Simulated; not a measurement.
# Ca3GeN: one candidate structure

Aim: relax Ca3GeN from this start, structure reported for this formula (Pm-3m, No. 221), and see where it ends.

Method: DFT PBE, scalar-relativistic, plane waves, PAW.

## Step 1: The structure to begin with

Symmetry: Pm-3m, No. 221, cubic system. Conventional cell: a = 4.757 Å, b = 4.757 Å, c = 4.757 Å, α = 90.00°, β = 90.00°, γ = 90.00°. Around Ca (site symmetry 4/mmm) lie 2 N at 2.38 Å. Ge (site symmetry m-3m) is surrounded by 12 Ca at 3.36 Å. N (site symmetry m-3m) has 6 Ca at 2.38 Å in its first shell of neighbours.

Coordinates:

```cif
data_structure
_symmetry_space_group_name_H-M 'Pm-3m'
_symmetry_Int_Tables_number 221
_cell_length_a 4.7573
_cell_length_b 4.7573
_cell_length_c 4.7573
_cell_angle_alpha 90.000
_cell_angle_beta 90.000
_cell_angle_gamma 90.000
_cell_volume 107.67
loop_
_atom_site_label
_atom_site_type_symbol
_atom_site_symmetry_multiplicity
_atom_site_Wyckoff_symbol
_atom_site_fract_x
_atom_site_fract_y
_atom_site_fract_z
_atom_site_occupancy
Ca1 Ca 3 c 0.00000 0.50000 0.50000 1
Ge1 Ge 1 a 0.00000 0.00000 0.00000 1
N1 N 1 b 0.50000 0.50000 0.50000 1
```

## Step 2: Quick check of gap, pressure and forces

The input, input.yaml:

```yaml
crystal:
  lattice:
    - [4.7573, 0.0, 0.0]
    - [0.0, 4.7573, 0.0]
    - [0.0, 0.0, 4.7573]
  atoms:
    - { symbol: Ca, position: [0.0, 0.5, 0.5] }
    - { symbol: Ca, position: [0.5, 0.0, 0.5] }
    - { symbol: Ca, position: [0.5, 0.5, 0.0] }
    - { symbol: Ge, position: [0.0, 0.0, 0.0] }
    - { symbol: "N", position: [0.5, 0.5, 0.5] }
basis:
  ecutwfc: 420
kpoints:
  mp_grid: { grid: [4, 4, 4] }
hamiltonian:
  xc: pbe
scf:
  occupations: { method: gaussian, width: 0.1 }
  lower_state_search: "off"
output:
  forces: true
  stress: true
  eigenvalues: true
```

Run with:

```console
> dft run input.yaml --threads 1 --pin off --max-ram 2560MiB --backend cpu --events-out ev --progress --plain --runs-dir out
```

Standard output, cut to the lines that bear on the results:

```text
[...]
SCF converged after 8 iterations
Free energy (F): -10133.268471 eV
[...]
E sigma→0 (E₀):  -10133.261549 eV
Entropy (-TS):   -0.013845 eV (-2.769 meV/atom)
Fermi energy:    7.681666 eV
[...]
--- Forces (eV/Å), atoms counted from 1 ---
  atom   1  Ca     0.00000000     0.00000000     0.00000000
  atom   2  Ca     0.00000000    -0.00000000     0.00000000
  atom   3  Ca     0.00000000     0.00000000    -0.00000000
  atom   4  Ge    -0.00000000    -0.00000000     0.00000000
  atom   5  N      0.00000000    -0.00000000     0.00000000
[...]
--- Stress (GPa, compression-positive) ---
        2.235229       0.000000       0.000000
        0.000000       2.235229       0.000000
        0.000000       0.000000       2.235229
  P = ⅓ Tr σ = 2.2352 GPa (22.352 kbar)
--- Band table (eV; the first three rows and the last of 10) ---
[...]
```

Wall time 2.6 s (1 thread of Arm Neoverse V1, shared host); peak memory 0.34 GiB.

The probe gives pressure 2.2 GPa, largest force 0.00 eV/Å, gap on this mesh none (metal). By this gap the next run takes a mesh of 8×8×8.

## Step 3: Full relaxation

input.yaml: that of step 2 with these lines changed.

```diff
@@ -14,3 +14,3 @@
 kpoints:
-  mp_grid: { grid: [4, 4, 4] }
+  mp_grid: { grid: [8, 8, 8] }
 hamiltonian:
@@ -19,3 +19,2 @@
   occupations: { method: gaussian, width: 0.1 }
-  lower_state_search: "off"
 output:
@@ -24 +23,6 @@
   eigenvalues: true
+relax:
+  adjacent_minimum: "off"
+  f_tol: 0.01
+  max_steps: 80
+  cell: { stress_tol: 0.05 }
```

Run with:

```console
> dft run input.yaml --threads 1 --pin off --max-ram 2560MiB --backend cpu --events-out ev --progress --plain --runs-dir out
```

Standard output:

```text
Warning: RAYON_NUM_THREADS=1 ignored (pool sized by the plan → 1); use --threads N
Engine: dft, aarch64-unknown-linux-gnu
Pseudopotentials: kind: paw
Pseudopotential: Ca, paw, valence charge 10, recommended cutoff 420 eV (normal), Ca.paw
Pseudopotential: Ge, paw, valence charge 14, recommended cutoff 420 eV (normal), Ge.paw
Pseudopotential: N, paw, valence charge 5, recommended cutoff 420 eV (normal), N.paw
Functional definition: PBE
  parameter kappa = 0.804
  parameter beta = 0.06672455060314922
  exchange = pbe_x(kappa = kappa, mu = beta*pi^2/3)
  correlation = pbe_c(beta = beta)
Crystal: 5 atoms, lattice volume = 107.667 Å³
Basis set: ecut = 420 eV, 2103 PW (Γ), exchange–correlation on 64×64×64 points (8 copies of the dense FFT grid, shifted against one another)
Bands: 30, of which v1, the nominal top of the filled ones, is band 25 counted from 1 (24 counted from 0)
Symmetry: 48 space group operations
Space group: Pm-3m (ITA 221), of the structure as read, at distance tolerance 4.8e-5 Å
k-points: 35 of 512
Non-local potential: Ca, projectors of the file, l = 0: 3, l = 1: 2, l = 2: 2
Non-local potential: Ge, projectors of the file, l = 0: 2, l = 1: 2, l = 2: 3, l = 3: 1
Non-local potential: N, projectors of the file, l = 0: 2, l = 1: 2, l = 2: 1
PAW form: soft (Blöchl's): semilocal exchange-correlation on the pseudo side does not see the compensation charge
PAW one-centre angular grid: Ca, 110 points (default); XC on 64 Gauss nodes
PAW one-centre angular grid: Ge, 590 points (default); XC on 64 Gauss nodes
PAW one-centre angular grid: N, 110 points (default); XC on 64 Gauss nodes
Initial density: superposition of atomic densities (neutral atoms: chi_scale 0, normalization atom), corrected by the library's trained network
Initial wavefunctions: pseudopotential atomic-orbital guess
Functional: x = pbe(κ = 0.804, μ = 0.2195149727645171), c = pbe(β = 0.06672455060314922)
SCF iter   1: F=—  HF=-10133.216365 eV  |F-HF|=—  |Δ(HF+E_count)|=         —  Δρ=2.41e-3  dr2=1.50e-2  ethr=1.77e-3  ⟨swp⟩=8.0  Hψ=4836  notcnv=0
preconditioner: auto → Kerker (q_TF=auto, 2.393 Å⁻¹)  [metal: Δε(μ)=0.033 eV  Ē_g=18.230 eV  σ=0.100 eV  W_gap=0.18  n_scr=26 (ndim 8)  ℏωp=23.5 eV  f_vac=0.000  D(μ)=3.92/eV (n_scr^D=26)]
SCF iter   2: F=—  HF=-10133.214879 eV  |F-HF|=—  |Δ(HF+E_count)|=   1.49e-3  Δρ=8.54e-4  dr2=1.09e-3  ethr=3.06e-5  ⟨swp⟩=2.0  Hψ=1559  notcnv=0
SCF iter   3: F=—  HF=-10133.214789 eV  |F-HF|=—  |Δ(HF+E_count)|=   8.94e-5  Δρ=4.41e-4  dr2=7.04e-4  ethr=2.23e-6  ⟨swp⟩=2.0  Hψ=1217  notcnv=0
SCF iter   4: F=—  HF=-10133.214652 eV  |F-HF|=—  |Δ(HF+E_count)|=   1.37e-4  Δρ=1.98e-4  dr2=5.43e-5  ethr=1.44e-6  ⟨swp⟩=2.0  Hψ=1179  notcnv=0
SCF iter   5: F=—  HF=-10133.214754 eV  |F-HF|=—  |Δ(HF+E_count)|=   1.01e-4  Δρ=7.96e-5  dr2=6.21e-6  ethr=1.11e-7  ⟨swp⟩=2.0  Hψ=1736  notcnv=0
SCF iter   6: F=—  HF=-10133.214753 eV  |F-HF|=—  |Δ(HF+E_count)|=   6.17e-7  Δρ=3.18e-5  dr2=1.22e-6  ethr=1.27e-8  ⟨swp⟩=2.0  Hψ=1676  notcnv=0
SCF iter   7: F=-10133.214753 eV  HF=-10133.214753 eV  |F-HF|=9.60e-9  |Δ(HF+E_count)|=   2.77e-7  Δρ=7.32e-6  dr2=4.22e-8  ethr=2.04e-10  ⟨swp⟩=6.8  Hψ=4747  notcnv=0
SCF 1 converged in 7 iterations: F = -10133.214753 eV  dr2 = 4.22e-8
relax step   1: F+E_penalty+E_count = -10133.21475268 eV  Δ(F+E_penalty+E_count) = +0.000e0 eV  max|allowed force component| = 2.779e-29 eV/Å  Δτ_max = 0.0000 Å  P = +2.251 GPa  Ω = 107.667 Å³  (7 SCF iters, dr2 threshold 1.00e-7 eV, accepted)
Crystal: 5 atoms, lattice volume = 112.989 Å³
Basis set: ecut = 420 eV, 2205 PW (Γ), exchange–correlation on 64×64×64 points (8 copies of the dense FFT grid, shifted against one another)
Initial density: handed on by an earlier stage of this run
Initial wavefunctions: those handed on with the density
iter 1 solved again at ethr=1.85e-4 eV; its pass at ethr=3.10e-3 eV (dr2=9.06e-2 eV) is discarded
SCF iter   1: F=—  HF=-10133.250649 eV  |F-HF|=—  |Δ(HF+E_count)|=         —  Δρ=5.94e-3  dr2=9.10e-2  ethr=1.85e-4  ⟨swp⟩=1.0  Hψ=5541  notcnv=0
preconditioner: auto → Kerker (q_TF=auto, 2.374 Å⁻¹)  [metal: Δε(μ)=0.009 eV  Ē_g=6.187 eV  σ=0.100 eV  W_gap=0.05  n_scr=26 (ndim 8)  ℏωp=13.5 eV  f_vac=0.000  D(μ)=3.94/eV (n_scr^D=26)]
SCF iter   2: F=—  HF=-10133.240441 eV  |F-HF|=—  |Δ(HF+E_count)|=   1.02e-2  Δρ=2.37e-3  dr2=2.08e-2  ethr=1.85e-4  ⟨swp⟩=1.5  Hψ=1073  notcnv=0
SCF iter   3: F=—  HF=-10133.237251 eV  |F-HF|=—  |Δ(HF+E_count)|=   3.19e-3  Δρ=6.38e-4  dr2=1.64e-3  ethr=4.24e-5  ⟨swp⟩=2.0  Hψ=1180  notcnv=0
SCF iter   4: F=—  HF=-10133.237002 eV  |F-HF|=—  |Δ(HF+E_count)|=   2.49e-4  Δρ=3.07e-4  dr2=2.01e-4  ethr=3.35e-6  ⟨swp⟩=2.0  Hψ=1794  notcnv=0
SCF iter   5: F=—  HF=-10133.237081 eV  |F-HF|=—  |Δ(HF+E_count)|=   7.96e-5  Δρ=1.57e-4  dr2=4.82e-5  ethr=4.11e-7  ⟨swp⟩=2.0  Hψ=1771  notcnv=0
SCF iter   6: F=—  HF=-10133.237076 eV  |F-HF|=—  |Δ(HF+E_count)|=   5.12e-6  Δρ=4.12e-5  dr2=3.19e-6  ethr=9.83e-8  ⟨swp⟩=2.5  Hψ=1501  notcnv=0
SCF iter   7: F=-10133.237076 eV  HF=-10133.237076 eV  |F-HF|=2.87e-8  |Δ(HF+E_count)|=   3.69e-8  Δρ=7.78e-6  dr2=7.51e-8  ethr=1.02e-9  ⟨swp⟩=6.0  Hψ=4620  notcnv=0
SCF 2 converged in 7 iterations: F = -10133.237076 eV  dr2 = 7.51e-8
relax step   2: F+E_penalty+E_count = -10133.23707619 eV  Δ(F+E_penalty+E_count) = -2.232e-2 eV  max|allowed force component| = 6.456e-30 eV/Å  Δτ_max = 0.0000 Å  P = -0.619 GPa  Ω = 112.989 Å³  energy of the carried Pulay correction = -2.905e-3 eV  (7 SCF iters, dr2 threshold 5.00e-7 eV, accepted)
Crystal: 5 atoms, lattice volume = 111.797 Å³
Basis set: ecut = 420 eV, 2109 PW (Γ), exchange–correlation on 64×64×64 points (8 copies of the dense FFT grid, shifted against one another)
iter 1 solved again at ethr=7.38e-6 eV; its pass at ethr=3.10e-3 eV (dr2=3.62e-3 eV) is discarded
SCF iter   1: F=—  HF=-10133.240594 eV  |F-HF|=—  |Δ(HF+E_count)|=         —  Δρ=1.17e-3  dr2=3.46e-3  ethr=7.38e-6  ⟨swp⟩=2.0  Hψ=5445  notcnv=0
preconditioner: auto → Kerker (q_TF=auto, 2.378 Å⁻¹)  [metal: Δε(μ)=0.047 eV  Ē_g=6.235 eV  σ=0.100 eV  W_gap=0.26  n_scr=26 (ndim 8)  ℏωp=13.6 eV  f_vac=0.000  D(μ)=4.22/eV (n_scr^D=32)]
SCF iter   2: F=—  HF=-10133.240121 eV  |F-HF|=—  |Δ(HF+E_count)|=   4.73e-4  Δρ=5.12e-4  dr2=3.68e-4  ethr=7.06e-6  ⟨swp⟩=2.0  Hψ=1281  notcnv=0
SCF iter   3: F=—  HF=-10133.240199 eV  |F-HF|=—  |Δ(HF+E_count)|=   7.85e-5  Δρ=2.06e-4  dr2=1.75e-4  ethr=7.50e-7  ⟨swp⟩=2.0  Hψ=1293  notcnv=0
SCF iter   4: F=—  HF=-10133.240170 eV  |F-HF|=—  |Δ(HF+E_count)|=   2.97e-5  Δρ=9.82e-5  dr2=3.93e-5  ethr=3.57e-7  ⟨swp⟩=2.0  Hψ=1164  notcnv=0
SCF iter   5: F=—  HF=-10133.240162 eV  |F-HF|=—  |Δ(HF+E_count)|=   7.70e-6  Δρ=3.14e-5  dr2=2.99e-6  ethr=8.03e-8  ⟨swp⟩=2.4  Hψ=1454  notcnv=0
SCF iter   6: F=-10133.240161 eV  HF=-10133.240161 eV  |F-HF|=1.55e-7  |Δ(HF+E_count)|=   7.69e-7  Δρ=1.11e-5  dr2=2.26e-7  ethr=1.02e-9  ⟨swp⟩=3.3  Hψ=4189  notcnv=0
SCF 3 converged in 6 iterations: F = -10133.240161 eV  dr2 = 2.26e-7
relax step   3: F+E_penalty+E_count = -10133.24016106 eV  Δ(F+E_penalty+E_count) = -3.085e-3 eV  max|allowed force component| = 9.716e-30 eV/Å  Δτ_max = 0.0000 Å  P = -0.034 GPa  Ω = 111.797 Å³  energy of the carried Pulay correction = -2.267e-3 eV  (6 SCF iters, dr2 threshold 5.00e-7 eV, accepted)
Basis set: ecut = 420 eV, 2109 PW (Γ), exchange–correlation on 72×72×72 points (8 copies of the dense FFT grid, shifted against one another)
Initial wavefunctions: pseudopotential atomic-orbital guess (no wavefunctions were taken with the density)
iter 1 solved again at ethr=1.09e-6 eV; its pass at ethr=3.10e-3 eV (dr2=5.33e-4 eV) is discarded
SCF iter   1: F=—  HF=-10133.239263 eV  |F-HF|=—  |Δ(HF+E_count)|=         —  Δρ=5.45e-4  dr2=1.18e-5  ethr=1.09e-6  ⟨swp⟩=2.9  Hψ=7409  notcnv=0
preconditioner: auto → Kerker (q_TF=auto, 2.378 Å⁻¹)  [metal: Δε(μ)=0.047 eV  Ē_g=6.230 eV  σ=0.100 eV  W_gap=0.26  n_scr=26 (ndim 8)  ℏωp=13.6 eV  f_vac=0.000  D(μ)=4.16/eV (n_scr^D=26)]
SCF iter   2: F=—  HF=-10133.242032 eV  |F-HF|=—  |Δ(HF+E_count)|=   2.77e-3  Δρ=2.76e-4  dr2=3.45e-6  ethr=2.40e-8  ⟨swp⟩=2.0  Hψ=1440  notcnv=0
SCF iter   3: F=—  HF=-10133.242737 eV  |F-HF|=—  |Δ(HF+E_count)|=   7.06e-4  Δρ=1.14e-4  dr2=5.19e-7  ethr=7.05e-9  ⟨swp⟩=2.0  Hψ=1301  notcnv=0
SCF iter   4: F=—  HF=-10133.242881 eV  |F-HF|=—  |Δ(HF+E_count)|=   1.44e-4  Δρ=3.77e-6  dr2=2.06e-8  ethr=1.06e-9  ⟨swp⟩=2.0  Hψ=1309  notcnv=0
SCF iter   5: F=—  HF=-10133.242881 eV  |F-HF|=—  |Δ(HF+E_count)|=   5.20e-8  Δρ=1.50e-6  dr2=5.70e-9  ethr=4.20e-11  ⟨swp⟩=2.0  Hψ=1648  notcnv=0
SCF iter   6: F=—  HF=-10133.242881 eV  |F-HF|=—  |Δ(HF+E_count)|=   1.06e-9  Δρ=8.17e-7  dr2=1.04e-9  ethr=1.16e-11  ⟨swp⟩=2.0  Hψ=1793  notcnv=0
SCF iter   7: F=-10133.242881 eV  HF=-10133.242881 eV  |F-HF|=3.09e-11  |Δ(HF+E_count)|=  4.06e-10  Δρ=2.23e-7  dr2=4.48e-11  ethr=1.00e-12  ⟨swp⟩=2.8  Hψ=3925  notcnv=0
SCF 4 converged in 7 iterations: F = -10133.242881 eV  dr2 = 4.48e-11
relax step   4: F+E_penalty+E_count = -10133.24288143 eV  Δ(F+E_penalty+E_count) = -2.720e-3 eV  max|allowed force component| = 8.191e-30 eV/Å  Δτ_max = 0.0000 Å  P = +0.002 GPa  Ω = 111.797 Å³  stress off target by 2.22e-3 GPa  SCF on the basis re-selected at this cell (its energy is not comparable with the rows above)  (7 SCF iters)
basis re-selected at this cell: Δ(F+E_penalty+E_count) = -2.720e-3 eV, ΔP = +0.036 GPa vs the last step (what re-selecting the basis moved, of the pressure what is left beyond the Pulay correction that the steps carried, after the strain that the cell walked since its last selection, with what the two solves' SCF thresholds leave and, on support functions, any second-order correction that the steps lacked; it is no measure of the basis error at this ecutwfc). The dense FFT grid was sized anew with the basis: this SCF ran on 36×36×36 points, the steps before it on 32×32×32, so part of this shift can come from that change (see relax.cell in the input reference). This SCF's stress stands 2.22e-3 GPa from its target on what of the cell is left free (relax.cell.stress_tol is 5.00e-2 GPa) and its largest allowed force component is 8.19e-30 eV/Å (relax.f_tol is 1.00e-2 eV/Å): within both
SCF converged after 7 iterations
Free energy (F): -10133.242881 eV
Harris-Foulkes:  -10133.242881 eV  (|F-HF|=3.09e-11)
Internal energy: -10133.222079 eV  (E = F + TS)
E sigma→0 (E₀):  -10133.232480 eV
Entropy (-TS):   -0.020803 eV (-4.161 meV/atom)
Fermi energy:    7.329582 eV
--- Per-component energies (eV) ---
  E_band       = -536.634090
  E_kinetic    = 1076.700007
  E_local      = -4753.432502  (includes V_loc(G=0)·N_el)
  E_nonlocal   = 653.672106
  E_hartree    = 1833.063196
  E_xc         = -548.622834
  E_vxc        = -656.206489  (∫ρ·V_xc dr)
  E_paw        = -4720.815235  (= ΣΔE_a)
  E_vpaw       = -523.493710  (= ΣTr[D̂ρ^β])
  E_aug_tail   = 0.000345  (compensation charges beyond the density's cutoff)
  E_ewald      = -3673.787162
  E_smearing   = -0.020803  (= −TS)
  E_closure    = 0.000000  (closes the sum)
  Σ components = -10133.242881   (vs F -10133.242881, Δ=0.00e0)
--- Forces (eV/Å), atoms counted from 1 ---
  atom   1  Ca     0.00000000    -0.00000000     0.00000000
  atom   2  Ca    -0.00000000    -0.00000000     0.00000000
  atom   3  Ca     0.00000000    -0.00000000     0.00000000
  atom   4  Ge    -0.00000000     0.00000000    -0.00000000
  atom   5  N     -0.00000000     0.00000000     0.00000000
  max |Σ_I F_I| component: 1.45e-29 eV/Å
--- Stress (GPa, compression-positive) ---
        0.002218       0.000000       0.000000
        0.000000       0.002218      -0.000000
        0.000000      -0.000000       0.002218
  P = ⅓ Tr σ = 0.0022 GPa (0.022 kbar)
--- Band table (eV; the first three rows and the last of 35) ---
  k-point 0: bands = ["-32.5334", "-32.4467", "-32.4467", "-15.8297", "-15.8297", "-15.8297", "-15.8270", "-15.8270", "-13.7567", "-13.7567", "-13.7567", "-13.5809", "-13.5809", "-13.5809", "-13.3061", "-13.3061", "-13.3061", "-4.6858", "-0.0002", "6.6160", "6.6160", "6.6160", "8.3907", "8.3907", "8.3907", "8.5105", "8.5105", "9.5233", "9.5233", "9.5233"]
  k-point 1: bands = ["-32.5304", "-32.4496", "-32.4466", "-15.8299", "-15.8299", "-15.8297", "-15.8271", "-15.8269", "-13.7485", "-13.7485", "-13.7480", "-13.5835", "-13.5835", "-13.5820", "-13.3260", "-13.3116", "-13.3116", "-4.6344", "0.0462", "6.3623", "6.6070", "6.6070", "7.5107", "8.1258", "8.1258", "8.6253", "8.9860", "9.5808", "9.9091", "9.9091"]
  k-point 2: bands = ["-32.5223", "-32.4576", "-32.4466", "-15.8303", "-15.8303", "-15.8297", "-15.8274", "-15.8267", "-13.7263", "-13.7263", "-13.7229", "-13.5919", "-13.5919", "-13.5846", "-13.3779", "-13.3253", "-13.3253", "-4.5073", "0.1644", "5.8519", "6.5886", "6.5886", "6.5891", "7.7343", "7.7343", "8.9435", "9.4471", "9.7411", "10.6481", "10.6481"]
  k-point 34: bands = ["-32.4746", "-32.4746", "-32.4746", "-15.8299", "-15.8299", "-15.8299", "-15.8261", "-15.8261", "-13.9349", "-13.7841", "-13.7841", "-13.7841", "-13.4610", "-13.4610", "-13.4610", "-13.2157", "-13.2157", "-3.6382", "0.5812", "5.0214", "5.0214", "5.0214", "6.6405", "6.6405", "6.6405", "10.1046", "10.1046", "10.1046", "11.4083", "11.4083"]
--- Relaxed structure (3 steps of the walk, 3 accepted, 1 SCFs on fresh bases) ---
  F+E_penalty+E_count = -10133.24288143 eV   max|allowed force component| = 8.191e-30 eV/Å   (the final SCF, on the basis selected at the relaxed cell)
  cell:  # Å, volume = 111.7968 Å³
    - [4.817367548782308, -4.646807535090557e-34, 3.209883240645393e-35]
    - [-4.004830886961479e-34, 4.817367548782308, -1.2839532962581572e-34]
    - [3.209883240645393e-35, -1.2839532962581572e-34, 4.817367548782308]
  atoms:
    - { symbol: Ca, position: [-1.5708509911378035e-36, 0.5, 0.5] }
    - { symbol: Ca, position: [0.5, 5.587590773627074e-37, 0.5] }
    - { symbol: Ca, position: [0.5, 0.5, 4.74418084582249e-38] }
    - { symbol: Ge, position: [1.5919362392146767e-36, -4.955033327530087e-37, -1.8976723381142267e-37] }
    - { symbol: N, position: [0.5, 0.5, 0.5] }
```

It took 31 s on 1 thread of Arm Neoverse V1, shared host; peak memory 0.41 GiB.

Relaxation path:

```
step  E - E(step 1) (eV/cell)  largest force component (eV/Å)  pressure (GPa)  volume (Å³)
   1                   0.0000                          0.0000            2.25       107.67
   2                  -0.0223                          0.0000           -0.62       112.99
   3                  -0.0254                          0.0000           -0.03       111.80
   4                  -0.0281                          0.0000            0.00       111.80
```

Step 1 is the start. Step 4 repeats the geometry before it on a plane-wave basis chosen anew for that cell, so its energy need not be comparable with the rows above.

|  | before | after | change |
| --- | --- | --- | --- |
| a (Å) | 4.757 | 4.817 | +1.3 % |
| b (Å) | 4.757 | 4.817 | +1.3 % |
| c (Å) | 4.757 | 4.817 | +1.3 % |
| volume (Å³/atom) | 21.53 | 22.36 | +3.8 % |
| shortest distance (Å) | 2.379 | 2.409 | +1.3 % |
| space group (0.01 Å) | Pm-3m | Pm-3m | same |

Forces and stress were held to the start's 48 operations: a distortion of lower symmetry was not tested.

## Step 4: Variant: mixing.algorithm msr1, mixing.beta 0.3, n_extra_bands 1

The input, input.yaml:

```yaml
crystal:
  lattice:
    - [4.8173675488, 0.0, 0.0]
    - [0.0, 4.8173675488, 0.0]
    - [0.0, 0.0, 4.8173675488]
  atoms:
    - { symbol: Ca, position: [0.0, 0.5, 0.5] }
    - { symbol: Ca, position: [0.5, 0.0, 0.5] }
    - { symbol: Ca, position: [0.5, 0.5, 0.0] }
    - { symbol: Ge, position: [0.0, 0.0, 0.0] }
    - { symbol: "N", position: [0.5, 0.5, 0.5] }
basis:
  ecutwfc: 420
kpoints:
  mp_grid: { grid: [8, 8, 8] }
hamiltonian:
  xc: pbe
scf:
  occupations: { method: gaussian, width: 0.1 }
  mixing: { algorithm: msr1, beta: 0.3 }
  n_extra_bands: 1
output:
  forces: true
  eigenvalues: true
  stress: true
```

Run with:

```console
> dft run input.yaml --threads 1 --pin off --max-ram 2560MiB --backend cpu --events-out ev --progress --plain --runs-dir out
```

Standard output, cut to the lines that bear on the results:

```text
Warning: RAYON_NUM_THREADS=1 ignored (pool sized by the plan → 1); use --threads N
scf.n_extra_bands = 1 over 25 filled bands (N_el = 49.0): the run solves 26 bands
[...]
[... 5 set-up lines as earlier in the session ...]
[...]
Crystal: 5 atoms, lattice volume = 111.797 Å³
Basis set: ecut = 420 eV, 2109 PW (Γ), exchange–correlation on 72×72×72 points (8 copies of the dense FFT grid, shifted against one another)
Bands: 26, of which v1, the nominal top of the filled ones, is band 25 counted from 1 (24 counted from 0)
[... 2 set-up lines as earlier in the session ...]
[...]
SCF iter   7: F=-10133.242881 eV  HF=-10133.242881 eV  |F-HF|=6.47e-9  |Δ(HF+E_count)|=   1.29e-6  Δρ=8.40e-6  dr2=7.57e-8  ethr=2.04e-10  ⟨swp⟩=3.7  Hψ=4064  notcnv=0
[...]
SCF converged after 7 iterations
Free energy (F): -10133.242881 eV
[...]
E sigma→0 (E₀):  -10133.232480 eV
Entropy (-TS):   -0.020803 eV (-4.161 meV/atom)
Fermi energy:    7.329596 eV
[...]
--- Forces (eV/Å), atoms counted from 1 ---
  atom   1  Ca     0.00000000    -0.00000000     0.00000000
  atom   2  Ca     0.00000000    -0.00000000    -0.00000000
  atom   3  Ca     0.00000000    -0.00000000     0.00000000
  atom   4  Ge    -0.00000000     0.00000000     0.00000000
  atom   5  N      0.00000000     0.00000000    -0.00000000
[...]
--- Stress (GPa, compression-positive) ---
        0.002056       0.000000       0.000000
       -0.000000       0.002056       0.000000
        0.000000      -0.000000       0.002056
  P = ⅓ Tr σ = 0.0021 GPa (0.021 kbar)
--- Band table (eV; the first three rows and the last of 35) ---
[... band rows left out ...]
[...]
```

Wall time 6.8 s (1 thread of Arm Neoverse V1, shared host); peak memory 0.38 GiB.

```tsv
run	ending	energy change	pressure (GPa)	gap (eV)	force (eV/Å)	cycles	time
step 3	converged	0	0.0	0.00	0.00	-	31 s
variant	converged	0.0 meV/atom	0.0	0.00	0.00	7	6.8 s
```

With the changed mixing and band count the energy agrees within 0.5 meV/atom.

## Step 5: Results

Formation energies count from the elements, computed with the same settings in runs not shown here.

| quantity | value |
| --- | --- |
| cell | a = 4.817 Å, b = 4.817 Å, c = 4.817 Å, α = 90.00°, β = 90.00°, γ = 90.00° |
| space group | Pm-3m (No. 221) |
| volume | 22.36 Å³/atom |
| gap on the mesh | none (metal) |
| formation energy from the elements | -0.731 eV/atom |

In words: The space group stayed Pm-3m, and from the first guess the volume went from 21.53 to 22.36 Å³/atom. With -0.73 eV/atom it lies under the elements, which doesn't yet make it stable against other compounds of them. The final runs have no spin polarisation, so a magnetic state may lie lower.
